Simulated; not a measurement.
**CaPd3O4: relaxation and properties**

The task, for CaPd3O4: relax cell and atoms and see whether it has a gap, which orbitals make up the states near it and how charge is shared.

Program: an electronic-structure code. Level of theory: DFT r2SCAN, scalar-relativistic, plane waves, PAW. These are calculated values, not measurements.

**Measured values to compare with.**

“Electron-phonon coupling in APd3O4: A = Ca, Sr, and Sr0.85Li0.15”, 2020, arxiv:2010.08813 quotes, for a ceramic of CaPd3O4: band gap 0.25 eV (from transport).

“Bonding and Electronic Nature of the Anionic Framework in LaPd3S4”, 2022, arxiv:2207.03387 quotes, for a powder of CaPd3O4: lattice constant a 5.747 Å.

How close the calculation comes is told below.

## Step 1: The system as given

Symmetry: Pm-3n, No. 223, cubic system. Conventional cell: a = 5.747 Å, b = 5.747 Å, c = 5.747 Å, α = 90.00°, β = 90.00°, γ = 90.00°. Ca (site symmetry m-3) has 8 O at 2.49 Å in its first shell of neighbours. Pd (site symmetry -4m2) is surrounded by 4 O at 2.03 Å. O (site symmetry 32) has 3 Pd at 2.03 Å and 2 Ca at 2.49 Å in its first shell of neighbours.

Coordinates:

```cif
data_structure
_symmetry_space_group_name_H-M 'Pm-3n'
_symmetry_Int_Tables_number 223
_cell_length_a 5.7470
_cell_length_b 5.7470
_cell_length_c 5.7470
_cell_angle_alpha 90.000
_cell_angle_beta 90.000
_cell_angle_gamma 90.000
_cell_volume 189.81
loop_
_atom_site_label
_atom_site_type_symbol
_atom_site_symmetry_multiplicity
_atom_site_Wyckoff_symbol
_atom_site_fract_x
_atom_site_fract_y
_atom_site_fract_z
_atom_site_occupancy
Ca1 Ca 2 a 0.00000 0.00000 0.00000 1
Pd1 Pd 6 c 0.25000 0.00000 0.50000 1
O1 O 8 e 0.25000 0.25000 0.25000 1
```

The structure comes from the Crystallography Open Database.

## Step 2: A first look at the start

Contents of input.yaml:

```yaml
crystal:
  lattice:
    - [5.747, 0.0, 0.0]
    - [0.0, 5.747, 0.0]
    - [0.0, 0.0, 5.747]
  atoms:
    - { symbol: Ca, position: [0.0, 0.0, 0.0] }
    - { symbol: Ca, position: [0.5, 0.5, 0.5] }
    - { symbol: Pd, position: [0.25, 0.0, 0.5] }
    - { symbol: Pd, position: [0.5, 0.75, 0.0] }
    - { symbol: Pd, position: [0.75, 0.0, 0.5] }
    - { symbol: Pd, position: [0.5, 0.25, 0.0] }
    - { symbol: Pd, position: [0.0, 0.5, 0.75] }
    - { symbol: Pd, position: [0.0, 0.5, 0.25] }
    - { symbol: O, position: [0.25, 0.25, 0.25] }
    - { symbol: O, position: [0.25, 0.75, 0.75] }
    - { symbol: O, position: [0.75, 0.75, 0.25] }
    - { symbol: O, position: [0.75, 0.25, 0.75] }
    - { symbol: O, position: [0.75, 0.75, 0.75] }
    - { symbol: O, position: [0.75, 0.25, 0.25] }
    - { symbol: O, position: [0.25, 0.25, 0.75] }
    - { symbol: O, position: [0.25, 0.75, 0.25] }
basis:
  ecutwfc: 500
kpoints:
  mp_grid: { grid: [4, 4, 4] }
hamiltonian:
  xc: r2scan
scf:
  occupations: { method: gaussian, width: 0.1 }
output:
  forces: true
  stress: true
  eigenvalues: true
```

Run with:

```bash
dft run input.yaml --threads 8 --pin off --max-ram 22528MiB --backend cpu --events-out ev --progress --plain --runs-dir out
```

Standard output (excerpt; [...] marks lines left out):

```text
[...]
SCF converged after 9 iterations
Free energy (F): -50107.305677 eV
[...]
E sigma→0 (E₀):  -50107.299178 eV
Entropy (-TS):   -0.012998 eV (-0.812 meV/atom)
Fermi energy:    13.934232 eV
[...]
--- Forces (eV/Å), atoms counted from 1 ---
  atom   1  Ca     0.00000000     0.00000000    -0.00000000
  atom   2  Ca     0.00000000    -0.00000000     0.00000000
  atom   3  Pd     0.00000000     0.00000000     0.00000000
  atom   4  Pd    -0.00000000     0.00000000     0.00000000
  atom   5  Pd     0.00000000    -0.00000000     0.00000000
  atom   6  Pd     0.00000000    -0.00000000     0.00000000
  atom   7  Pd    -0.00000000     0.00000000     0.00000000
  atom   8  Pd    -0.00000000     0.00000000    -0.00000000
[...]
--- Stress (GPa, compression-positive) ---
        1.407012       0.000000      -0.000000
        0.000000       1.407012       0.000000
        0.000000       0.000000       1.407012
  P = ⅓ Tr σ = 1.4070 GPa (14.070 kbar)
--- Band table (eV; the first three rows and the last of 10) ---
[...]
```

Wall time 5.7 s (8 threads of Arm Neoverse V1, shared host); peak memory 1.6 GiB.

From the probe: pressure 1.4 GPa, largest force 0.00 eV/Å, gap on this mesh none (metal). By this gap the next run takes a mesh of 6×6×6.

## Step 3: The relaxation

Edit input.yaml of step 2 so:

```diff
@@ -25,3 +25,3 @@
 kpoints:
-  mp_grid: { grid: [4, 4, 4] }
+  mp_grid: { grid: [6, 6, 6] }
 hamiltonian:
@@ -34 +34,10 @@
   eigenvalues: true
+  write_density: true
+  write_potential: true
+  elf: true
+  volumetric_format: npy
+relax:
+  adjacent_minimum: "off"
+  f_tol: 0.005
+  max_steps: 80
+  cell: { stress_tol: 0.05 }
```

Run with:

```bash
dft run input.yaml --threads 8 --pin off --max-ram 22528MiB --backend cpu --events-out ev --progress --plain --runs-dir out
```

Standard output:

```text
Warning: RAYON_NUM_THREADS=8 ignored (pool sized by the plan → 8); use --threads N
Engine: dft, aarch64-unknown-linux-gnu
Pseudopotentials: kind: paw
Pseudopotential: Ca, paw, valence charge 10, recommended cutoff 500 eV (meta_gga), Ca.paw
Pseudopotential: Pd, paw, valence charge 18, recommended cutoff 500 eV (meta_gga), Pd.paw
Pseudopotential: O, paw, valence charge 6, recommended cutoff 500 eV (meta_gga), O.paw
Functional definition: r2SCAN
  parameter k0 = 0.174
  parameter k1 = 0.065
  parameter a1 = 4.9479
  exchange = r2scan_x(k0 = k0, k1 = k1, a1 = a1)
  correlation = r2scan_c
Crystal: 16 atoms, lattice volume = 189.812 Å³
Basis set: ecut = 500 eV, 4801 PW (Γ), exchange–correlation on 180×180×180 points (64 copies of the dense FFT grid, shifted against one another)
Bands: 106, of which v1, the nominal top of the filled ones, is band 88 counted from 1 (87 counted from 0)
Symmetry: 48 space group operations
Space group: Pm-3n (ITA 223), of the structure as read, at distance tolerance 5.7e-5 Å
k-points: 20 of 216
Non-local potential: Ca, projectors of the file, l = 0: 3, l = 1: 2, l = 2: 2
Non-local potential: Pd, projectors of the file, l = 0: 2, l = 1: 2, l = 2: 2, l = 3: 1
Non-local potential: O, projectors of the file, l = 0: 2, l = 1: 2, l = 2: 1
PAW form: soft (Blöchl's): semilocal exchange-correlation on the pseudo side does not see the compensation charge
PAW frozen core: Ca, regenerated for the run's functional (the file was generated under x = pbe(κ = 0.804, μ = 0.2195149727645171), c = pbe(β = 0.06672455060314922))
PAW frozen core: Pd, regenerated for the run's functional (the file was generated under x = pbe(κ = 0.804, μ = 0.2195149727645171), c = pbe(β = 0.06672455060314922))
PAW frozen core: O, regenerated for the run's functional (the file was generated under x = pbe(κ = 0.804, μ = 0.2195149727645171), c = pbe(β = 0.06672455060314922))
PAW one-centre angular grid: Ca, 302 points (default); XC on 160 Gauss nodes
PAW one-centre angular grid: Pd, 590 points (default); XC on 160 Gauss nodes
PAW one-centre angular grid: O, 302 points (default); XC on 160 Gauss nodes
Initial density: superposition of atomic densities (neutral atoms: chi_scale 0, normalization atom), corrected by the library's trained network
Initial wavefunctions: pseudopotential atomic-orbital guess
Functional: x = r2scan, c = r2scan; τ floored in thin density (d = 2e-4 eV/Å³)
SCF iter   1: F=—  HF=-50107.033517 eV  |F-HF|=—  |Δ(HF+E_count)|=         —  Δρ=1.37e-2  dr2=2.17e-1  dr2_τ=7.53e-1  ethr=1.77e-3  ⟨swp⟩=5.7  Hψ=8005  notcnv=0  defer=73
preconditioner: auto → Kerker (q_TF=auto, 2.694 Å⁻¹)  [metal: Δε(μ)=0.060 eV  Ē_g=12.176 eV  σ=0.100 eV  W_gap=0.30  n_scr=80 (ndim 8)  ℏωp=30.0 eV  f_vac=0.000  D(μ)=2.36/eV (n_scr^D=6)]
SCF iter   2: F=—  HF=-50107.293821 eV  |F-HF|=—  |Δ(HF+E_count)|=   2.60e-1  Δρ=7.25e-3  dr2=5.15e-2  dr2_τ=6.94e-3  ethr=1.23e-4  ⟨swp⟩=2.0  Hψ=3701  notcnv=0  defer=225
SCF iter   3: F=—  HF=-50107.289712 eV  |F-HF|=—  |Δ(HF+E_count)|=   4.11e-3  Δρ=2.04e-3  dr2=8.83e-3  dr2_τ=5.77e-4  ethr=2.93e-5  ⟨swp⟩=2.4  Hψ=2932  notcnv=0  defer=225
SCF iter   4: F=—  HF=-50107.288072 eV  |F-HF|=—  |Δ(HF+E_count)|=   1.64e-3  Δρ=6.26e-4  dr2=6.21e-4  dr2_τ=7.29e-5  ethr=5.02e-6  ⟨swp⟩=2.0  Hψ=2966  notcnv=0  defer=225
SCF iter   5: F=—  HF=-50107.288144 eV  |F-HF|=—  |Δ(HF+E_count)|=   7.23e-5  Δρ=2.53e-4  dr2=1.60e-4  dr2_τ=1.74e-5  ethr=3.53e-7  ⟨swp⟩=2.4  Hψ=3052  notcnv=0  defer=225
SCF iter   6: F=—  HF=-50107.288114 eV  |F-HF|=—  |Δ(HF+E_count)|=   2.97e-5  Δρ=8.43e-5  dr2=1.71e-5  dr2_τ=7.04e-7  ethr=9.08e-8  ⟨swp⟩=2.0  Hψ=2858  notcnv=0  defer=225
SCF iter   7: F=—  HF=-50107.287952 eV  |F-HF|=—  |Δ(HF+E_count)|=   1.62e-4  Δρ=3.38e-5  dr2=4.07e-6  dr2_τ=1.48e-7  ethr=9.74e-9  ⟨swp⟩=2.0  Hψ=3079  notcnv=0  defer=225
SCF iter   8: F=—  HF=-50107.287952 eV  |F-HF|=—  |Δ(HF+E_count)|=   7.56e-7  Δρ=1.34e-5  dr2=3.96e-7  dr2_τ=1.97e-8  ethr=2.31e-9  ⟨swp⟩=2.0  Hψ=3024  notcnv=0  defer=225
SCF iter   9: F=-50107.287952 eV  HF=-50107.287952 eV  |F-HF|=9.97e-10  |Δ(HF+E_count)|=   1.44e-8  Δρ=2.30e-6  dr2=1.16e-8  dr2_τ=6.41e-10  ethr=5.68e-11  ⟨swp⟩=13.9  Hψ=14293  notcnv=0
SCF 1 converged in 9 iterations: F = -50107.287952 eV  dr2 = 1.16e-8
relax step   1: F+E_penalty+E_count = -50107.28795156 eV  Δ(F+E_penalty+E_count) = +0.000e0 eV  max|allowed force component| = 2.674e-18 eV/Å  Δτ_max = 0.0000 Å  P = +1.426 GPa  Ω = 189.812 Å³  (9 SCF iters, dr2 threshold 1.00e-7 eV, accepted)
[... 13 lines left out ...]
relax step   2: F+E_penalty+E_count = -50107.29278228 eV  Δ(F+E_penalty+E_count) = -4.831e-3 eV  max|allowed force component| = 1.662e-17 eV/Å  Δτ_max = 0.0000 Å  P = +0.124 GPa  Ω = 191.138 Å³  energy of the carried Pulay correction = -1.544e-3 eV  (6 SCF iters, dr2 threshold 1.60e-6 eV, accepted)
[... 10 lines left out ...]
relax step   3: F+E_penalty+E_count = -50107.29268408 eV  Δ(F+E_penalty+E_count) = +9.820e-5 eV  max|allowed force component| = 2.610e-17 eV/Å  Δτ_max = 0.0000 Å  P = +0.001 GPa  Ω = 191.265 Å³  energy of the carried Pulay correction = -1.692e-3 eV  (6 SCF iters, dr2 threshold 3.85e-8 eV, accepted)
[... 9 lines left out ...]
relax step   4: F+E_penalty+E_count = -50107.29436367 eV  Δ(F+E_penalty+E_count) = -1.680e-3 eV  max|allowed force component| = 2.357e-17 eV/Å  Δτ_max = 0.0000 Å  P = +0.002 GPa  Ω = 191.265 Å³  stress off target by 2.24e-3 GPa  SCF on the basis re-selected at this cell (its energy is not comparable with the rows above)  (6 SCF iters)
basis re-selected at this cell: Δ(F+E_penalty+E_count) = -1.680e-3 eV, ΔP = +0.001 GPa vs the last step (what re-selecting the basis moved, of the pressure what is left beyond the Pulay correction that the steps carried, after the strain that the cell walked since its last selection, with what the two solves' SCF thresholds leave and, on support functions, any second-order correction that the steps lacked; it is no measure of the basis error at this ecutwfc). This SCF's stress stands 2.24e-3 GPa from its target on what of the cell is left free (relax.cell.stress_tol is 5.00e-2 GPa) and its largest allowed force component is 2.36e-17 eV/Å (relax.f_tol is 5.00e-3 eV/Å): within both
SCF converged after 6 iterations
Free energy (F): -50107.294364 eV
Harris-Foulkes:  -50107.294364 eV  (|F-HF|=9.46e-11)
Internal energy: -50107.282307 eV  (E = F + TS)
E sigma→0 (E₀):  -50107.288335 eV
Entropy (-TS):   -0.012057 eV (-0.754 meV/atom)
Fermi energy:    13.737663 eV
--- Per-component energies (eV) ---
  E_band       = -1625.528518
  E_kinetic    = 5041.043387
  E_local      = -16443.715968  (includes V_loc(G=0)·N_el)
  E_nonlocal   = 1815.035842
  E_hartree    = 6448.309147
  E_xc         = -1819.374146
  E_vxc        = -2620.404460  (∫ρ·V_xc dr)
  E_paw        = -25633.021772  (= ΣΔE_a)
  E_vpaw       = -2491.547422  (= ΣTr[D̂ρ^β])
  E_aug_tail   = 0.007751  (compensation charges beyond the density's cutoff)
  E_vtau       = 177.434261  (kinetic-family band-sum trace: ∫τ·v_τ [+ j·A + Jᵃ·Aᵃ] dr)
  E_ewald      = -19512.157171
  E_core_change = -3.409377  (= ΣΔE_core)
  E_smearing   = -0.012057  (= −TS)
  E_closure    = 0.000000  (closes the sum)
  Σ components = -50107.294364   (vs F -50107.294364, Δ=0.00e0)
--- Forces (eV/Å), atoms counted from 1 ---
  atom   1  Ca     0.00000000    -0.00000000    -0.00000000
  atom   2  Ca     0.00000000     0.00000000     0.00000000
  atom   3  Pd     0.00000000     0.00000000     0.00000000
  atom   4  Pd    -0.00000000    -0.00000000    -0.00000000
  atom   5  Pd    -0.00000000    -0.00000000    -0.00000000
  atom   6  Pd     0.00000000     0.00000000     0.00000000
  atom   7  Pd     0.00000000     0.00000000     0.00000000
  atom   8  Pd    -0.00000000    -0.00000000     0.00000000
  atom   9  O      0.00000000     0.00000000     0.00000000
  atom  10  O      0.00000000    -0.00000000    -0.00000000
  atom  11  O     -0.00000000    -0.00000000    -0.00000000
  atom  12  O     -0.00000000     0.00000000    -0.00000000
  atom  13  O     -0.00000000    -0.00000000    -0.00000000
  atom  14  O     -0.00000000     0.00000000     0.00000000
  atom  15  O      0.00000000     0.00000000     0.00000000
  atom  16  O      0.00000000    -0.00000000     0.00000000
  max |Σ_I F_I| component: 2.46e-18 eV/Å
--- Stress (GPa, compression-positive) ---
        0.002241      -0.000000       0.000000
       -0.000000       0.002241       0.000000
        0.000000       0.000000       0.002241
  P = ⅓ Tr σ = 0.0022 GPa (0.022 kbar)
--- Band table (eV; the first three rows and the last of 20) ---
  k-point 0: bands = ["-73.5760", "-73.5744", "-73.5744", "-73.5652", "-73.5652", "-73.5652", "-38.6759", "-38.6759", "-38.6759", "-38.6579", "-38.6579", "-38.6579", "-38.6531", "-38.6531", "-38.6531", "-38.6479", "-38.6479", "-38.6479", "-38.1283", "-38.1283", "-38.1225", "-37.9926", "-37.9926", "-37.9926", "-27.6113", "-27.6086", "-8.1885", "-8.1885", "-8.1885", "-7.8353", "-7.8353", "-7.8353", "-6.9621", "-6.0832", "-6.0106", "-6.0106", "-6.0106", "-5.7779", "-5.7779", "-5.7779", "6.1693", "6.1693", "6.6239", "6.9230", "6.9230", "6.9230", "7.0307", "7.0307", "7.4317", "7.4317", "7.4317", "7.5664", "7.5664", "7.5664", "8.7066", "8.7066", "8.7066", "9.4746", "9.4936", "9.4936", "9.8425", "9.8425", "9.8425", "10.3884", "10.3884", "10.3884", "10.5507", "10.5507", "10.5507", "10.8490", "10.8490", "10.8490", "10.8929", "10.8929", "11.1286", "11.5927", "11.5927", "11.5927", "12.4728", "12.4728", "12.4728", "12.5556", "12.5556", "12.5556", "12.8287", "12.9273", "13.8229", "13.8229", "13.8229", "15.6983", "15.6983", "15.6983", "16.3267", "16.3267", "16.5434", "16.6105", "16.6105", "19.6479", "19.6479", "19.8789", "19.8789", "19.8789", "20.5635", "20.9255", "20.9255", "20.9255"]
[... 3 lines left out ...]
--- Relaxed structure (3 steps of the walk, 3 accepted, 1 SCFs on fresh bases) ---
  F+E_penalty+E_count = -50107.29436367 eV   max|allowed force component| = 2.357e-17 eV/Å   (the final SCF, on the basis selected at the relaxed cell)
  cell:  # Å, volume = 191.2649 Å³
    - [5.761626875750512, 1.1234591342258874e-34, 2.0864241064195054e-34]
    - [1.1234591342258874e-34, 5.761626875750512, 0.0]
    - [1.6049416203226966e-34, 0.0, 5.761626875750512]
  atoms:
    - { symbol: Ca, position: [1.4437151486956635e-35, -2.3142054986825293e-36, -1.1563357224027598e-36] }
    - { symbol: Ca, position: [0.49999999999999994, 0.49999999999999994, 0.49999999999999994] }
    - { symbol: Pd, position: [0.24999999999999997, 8.883706001755525e-36, 0.49999999999999994] }
    - { symbol: Pd, position: [0.49999999999999994, 0.7499999999999999, 2.334489099945194e-36] }
    - { symbol: Pd, position: [0.7499999999999999, -1.206124293233221e-35, 0.49999999999999994] }
    - { symbol: Pd, position: [0.49999999999999994, 0.24999999999999997, 1.2872416532408061e-36] }
    - { symbol: Pd, position: [2.3938058498561806e-36, 0.49999999999999994, 0.7499999999999999] }
    - { symbol: Pd, position: [2.3938058498561873e-36, 0.49999999999999994, 0.24999999999999997] }
    - { symbol: O, position: [0.24999999999999997, 0.24999999999999997, 0.24999999999999997] }
    - { symbol: O, position: [0.24999999999999997, 0.7499999999999999, 0.7499999999999999] }
    - { symbol: O, position: [0.7499999999999999, 0.7499999999999999, 0.24999999999999997] }
    - { symbol: O, position: [0.7499999999999999, 0.24999999999999997, 0.7499999999999999] }
    - { symbol: O, position: [0.7499999999999999, 0.7499999999999999, 0.7499999999999999] }
    - { symbol: O, position: [0.7499999999999999, 0.24999999999999997, 0.24999999999999997] }
    - { symbol: O, position: [0.24999999999999997, 0.24999999999999997, 0.7499999999999999] }
    - { symbol: O, position: [0.24999999999999997, 0.7499999999999999, 0.24999999999999997] }
```

Run time: 41 s. Hardware: 8 threads of Arm Neoverse V1, shared host; peak memory 1.8 GiB.

Step by step:

```csv
step,energy from step 1 (eV/cell),largest force component (eV/Å),pressure (GPa),volume (Å³)
1,0.0000,0.0000,1.43,189.81
2,-0.0048,0.0000,0.12,191.14
3,-0.0047,0.0000,0.00,191.26
4,-0.0064,0.0000,0.00,191.26
```

Step 1 is the start. Step 4 repeats the geometry before it on a plane-wave basis chosen anew for that cell, so its energy need not be comparable with the rows above.

|  | before | after | change |
| --- | --- | --- | --- |
| a (Å) | 5.747 | 5.762 | +0.3 % |
| b (Å) | 5.747 | 5.762 | +0.3 % |
| c (Å) | 5.747 | 5.762 | +0.3 % |
| volume (Å³/atom) | 11.86 | 11.95 | +0.8 % |
| shortest distance (Å) | 2.032 | 2.037 | +0.3 % |
| space group (0.01 Å) | Pm-3n | Pm-3n | same |

The run keeps the 48 symmetry operations of the start, so it could not have lowered the symmetry.

Density in a lattice plane of the grid's cell (edges 5.76 and 5.76 Å, at 0.250 of the third edge), which holds Pd and O.

Values in e/Å³, 12 rows by 12 columns:
```
 0.08  0.11  0.25  0.43  0.62  3.38  8.37  3.38  0.62  0.43  0.25  0.11
 0.13  0.29  1.38  3.19  1.48  0.60  0.86  0.60  1.48  3.19  1.38  0.29
 0.15  0.43  3.19  7.13  3.16  0.40  0.16  0.40  3.16  7.13  3.19  0.43
 0.11  0.25  1.27  3.16  1.41  0.24  0.09  0.24  1.41  3.16  1.27  0.25
 0.07  0.10  0.24  0.40  0.27  0.11  0.07  0.11  0.27  0.40  0.24  0.10
 0.05  0.07  0.12  0.16  0.13  0.08  0.07  0.08  0.13  0.16  0.12  0.07
 0.07  0.10  0.24  0.40  0.27  0.11  0.07  0.11  0.27  0.40  0.24  0.10
 0.11  0.25  1.27  3.16  1.41  0.24  0.09  0.24  1.41  3.16  1.27  0.25
 0.15  0.43  3.19  7.13  3.16  0.40  0.16  0.40  3.16  7.13  3.19  0.43
 0.13  0.29  1.38  3.19  1.48  0.60  0.86  0.60  1.48  3.19  1.38  0.29
 0.08  0.11  0.25  0.43  0.62  3.38  8.37  3.38  0.62  0.43  0.25  0.11
 0.07  0.06  0.08  0.15  0.88  8.91 13.52  8.91  0.88  0.15  0.08  0.06
```
Columns run along the first of these edges and rows up along the second, over one cell in 12 and 12 even steps from the bottom left corner. Atoms in the plane (fractional): Pd at (0.50, 0.00), O at (0.25, 0.25), O at (0.75, 0.75), O at (0.75, 0.25), O at (0.25, 0.75).

ELF in the same plane.

Ten even steps from ' ' (0.02) to '@' (0.83):
```
        ..::::..::==++++==++++==::..::::..      
    ..--**####++::..--++##++--..::++####**--..  
  ..--##@@@@@@@@##--..--==--..--##@@@@@@@@##--..
  ..==%%@@%%##%%@@##::......::##@@%%##%%@@%%==..
  ..++%%@@**==**@@@@++..  ..++@@@@**==**@@%%++..
  ..==##@@%%##%%@@@@++..  ..++@@@@%%##%%@@##==..
    ::++%%@@@@@@@@##--      --##@@@@@@@@%%++::  
      ::==******++--..      ..--++******==::    
          ........              ........        
                                                
          ........              ........        
      ::==******++--..      ..--++******==::    
    ::++%%@@@@@@@@##--      --##@@@@@@@@%%++::  
  ..==##@@%%##%%@@@@++..  ..++@@@@%%##%%@@##==..
  ..++%%@@**==**@@@@++..  ..++@@@@**==**@@%%++..
  ..==%%@@%%##%%@@##::......::##@@%%##%%@@%%==..
  ..--##@@@@@@@@##--..--==--..--##@@@@@@@@##--..
    ..--**####++::..--++##++--..::++####**--..  
        ..::::..::==++++==++++==::..::::..      
              ..--####==::==####--..            
```
Columns run along the first of these edges and rows up along the second, over one cell in 24 and 20 even steps from the bottom left corner. Atoms in the plane (fractional): Pd at (0.50, 0.00), O at (0.25, 0.25), O at (0.75, 0.75), O at (0.75, 0.25), O at (0.25, 0.75).

Both are smooth fields of the valence electrons: close to the nuclei they are not physical.

Outside the cores ELF peaks at 0.88 in the shell around O, 0.6 Å from O.

(Continued in part 2 of 2.)
